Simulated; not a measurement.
# InGaP2: other elements on the same sites

The structure type of InGaP2 is kept and its elements are changed: In → Sb. Wanted are volume, gap and formation energy of each.

Program: an electronic-structure code. Level of theory: DFT r2SCAN, scalar-relativistic, plane waves, PAW. These are calculated values, not measurements.

1 further run of the same task is left out (set aside as unsound or not needed).

## Step 1: The starting structure

The structure is trigonal, space group R3m (No. 160). The conventional cell has a = 4.014 Å, b = 4.014 Å, c = 19.765 Å, α = 90.00°, β = 90.00°, γ = 120.00°. In (site symmetry 3m) has 4 P at 2.50 to 2.55 Å as nearest neighbours. Around Ga (site symmetry 3m) lie 4 P at 2.35 to 2.43 Å. P (site symmetry 3m) is surrounded by 1 Ga at 2.35 Å and 3 In at 2.50 Å. Around P (site symmetry 3m) lie 3 Ga at 2.43 Å and 1 In at 2.55 Å.

Structure file:

```
CELL_PARAMETERS angstrom
2.00689 1.15868 6.58823
-2.00689 1.15868 6.58823
0.00000 -2.31736 6.58823
ATOMIC_POSITIONS crystal
In 0.50061 0.50061 0.50061
Ga 0.00024 0.00024 0.00024
P 0.11930 0.11930 0.11930
P 0.62985 0.62985 0.62985
```

It goes back to an entry of the Materials Project, which need not be the stable form.

This cell was relaxed beforehand with the same method: volume 22.98 Å³/atom, gap on the mesh 1.08 eV.

## Step 2: Seeking the band edges

File input.yaml:

```yaml
crystal:
  lattice:
    - [2.0068946192, 1.1586811486, 6.5882293326]
    - [-2.0068946192, 1.1586811486, 6.5882293326]
    - [0.0, -2.3173622973, 6.5882293326]
  atoms:
    - { symbol: In, position: [0.5006061733, 0.5006061733, 0.5006061733] }
    - { symbol: Ga, position: [0.00023913, 0.00023913, 0.00023913] }
    - { symbol: P, position: [0.1193019153, 0.1193019153, 0.1193019153] }
    - { symbol: P, position: [0.6298517815, 0.6298517815, 0.6298517815] }
basis:
  ecutwfc: 500
kpoints:
  mp_grid: { grid: [12, 12, 12] }
  band_path: { path: [VBM, CBM], npoints: 2 }
hamiltonian:
  xc: r2scan
scf:
  occupations: { method: gaussian, width: 0.02 }
output:
  forces: true
  stress: true
  eigenvalues: true
checkpoint:
  read: start.run
  write: ck
  compress: false
  write_wavefunctions: false
  write_every: 100000
```

On the command line:

```
$ dft run input.yaml --threads 1 --pin off --max-ram 2560MiB --backend cpu --events-out ev --progress --plain --runs-dir out
```

The program printed, cut to the lines that bear on the results:

```text
[...]
SCF converged after 3 iterations
Free energy (F): -10922.057445 eV
[...]
E sigma→0 (E₀):  -10922.057445 eV
Fermi energy:    7.365243 eV
[...]
--- Forces (eV/Å), atoms counted from 1 ---
  atom   1  In     0.00000000    -0.00000000     0.00118850
  atom   2  Ga     0.00000000    -0.00000000     0.00066721
  atom   3  P     -0.00000000     0.00000000    -0.00098435
  atom   4  P     -0.00000000     0.00000000    -0.00087200
[...]
--- Stress (GPa, compression-positive) ---
       -0.003564       0.000000       0.000000
        0.000000      -0.003564       0.000000
        0.000000       0.000000      -0.013451
  P = ⅓ Tr σ = -0.0069 GPa (-0.069 kbar)
--- Band table (eV; the first three rows and the last of 189) ---
  k-point 0: bands = ["-8.4105", "-8.3384", "-8.3384", "-8.2649", "-8.2649", "-7.9798", "-7.9122", "-7.9122", "-7.7454", "-7.7454", "-5.6951", "-3.7378", "0.3818", "5.5504", "5.5504", "6.6096", "6.8227", "6.8227", "7.9075", "8.9242", "10.9119", "10.9119"]
[...]
```

It took 2.2 min on 1 thread of Arm Neoverse V1, shared host; peak memory 0.77 GiB.

start.run is the saved state of the run that this one goes on from.

bands.tsv puts the valence top at k = (0.000, 0.000, 0.000) and the conduction bottom at (0.000, 0.000, 0.000) (fractions of the reciprocal vectors), 1.085 eV apart.

## Step 3: Swap In → Sb

The start of GaSbP2: fractional positions of relaxed InGaP2, cell scaled by 0.996, a guess from tabulated radii.

## Step 4: Quick check of gap, pressure and forces (GaSbP2)

File input.yaml:

```yaml
crystal:
  lattice:
    - [1.9985571586, 1.1538675135, 6.5608591349]
    - [-1.9985571586, 1.1538675135, 6.5608591349]
    - [0.0, -2.3077350271, 6.5608591349]
  atoms:
    - { symbol: Sb, position: [0.5006061733, 0.5006061733, 0.5006061733] }
    - { symbol: Ga, position: [0.00023913, 0.00023913, 0.00023913] }
    - { symbol: P, position: [0.1193019153, 0.1193019153, 0.1193019153] }
    - { symbol: P, position: [0.6298517815, 0.6298517815, 0.6298517815] }
basis:
  ecutwfc: 500
kpoints:
  mp_grid: { grid: [6, 6, 6] }
hamiltonian:
  xc: r2scan
scf:
  occupations: { method: gaussian, width: 0.1 }
output:
  forces: true
  stress: true
  eigenvalues: true
```

On the command line:

```
$ dft run input.yaml --threads 1 --pin off --max-ram 2560MiB --backend cpu --events-out ev --progress --plain --runs-dir out
```

The program printed, cut to the lines that bear on the results:

```text
Warning: RAYON_NUM_THREADS=1 ignored (pool sized by the plan → 1); use --threads N
[...]
Pseudopotentials: kind: paw
Pseudopotential: Sb, paw, valence charge 15, recommended cutoff 500 eV (meta_gga), Sb.paw
Pseudopotential: Ga, paw, valence charge 13, recommended cutoff 500 eV (meta_gga), Ga.paw
Pseudopotential: P, paw, valence charge 5, recommended cutoff 500 eV (meta_gga), P.paw
Functional definition: r2SCAN
[...]
Crystal: 4 atoms, lattice volume = 90.779 Å³
[...]
  atom   1  Sb    -0.00000000     0.00000000    -0.03287507
  atom   2  Ga     0.00000000     0.00000000    -0.12347243
  atom   3  P      0.00000000     0.00000000    -1.18251041
  atom   4  P     -0.00000000    -0.00000000     1.33893893
[...]
--- Stress (GPa, compression-positive) ---
        6.117385       0.000000       0.000000
        0.000000       6.117385      -0.000000
        0.000000      -0.000000      10.285907
  P = ⅓ Tr σ = 7.5069 GPa (75.069 kbar)
--- Band table (eV; the first three rows and the last of 32) ---
[... band rows left out ...]
[...]
```

Run time: 20 s. Hardware: 1 thread of Arm Neoverse V1, shared host; peak memory 0.54 GiB.

Read-out: pressure 7.5 GPa, largest force 1.34 eV/Å, gap on this mesh none (metal). Stress or forces are large, so a loose relaxation on a coarse mesh comes first.

(Part 1 of 3 ends here.)
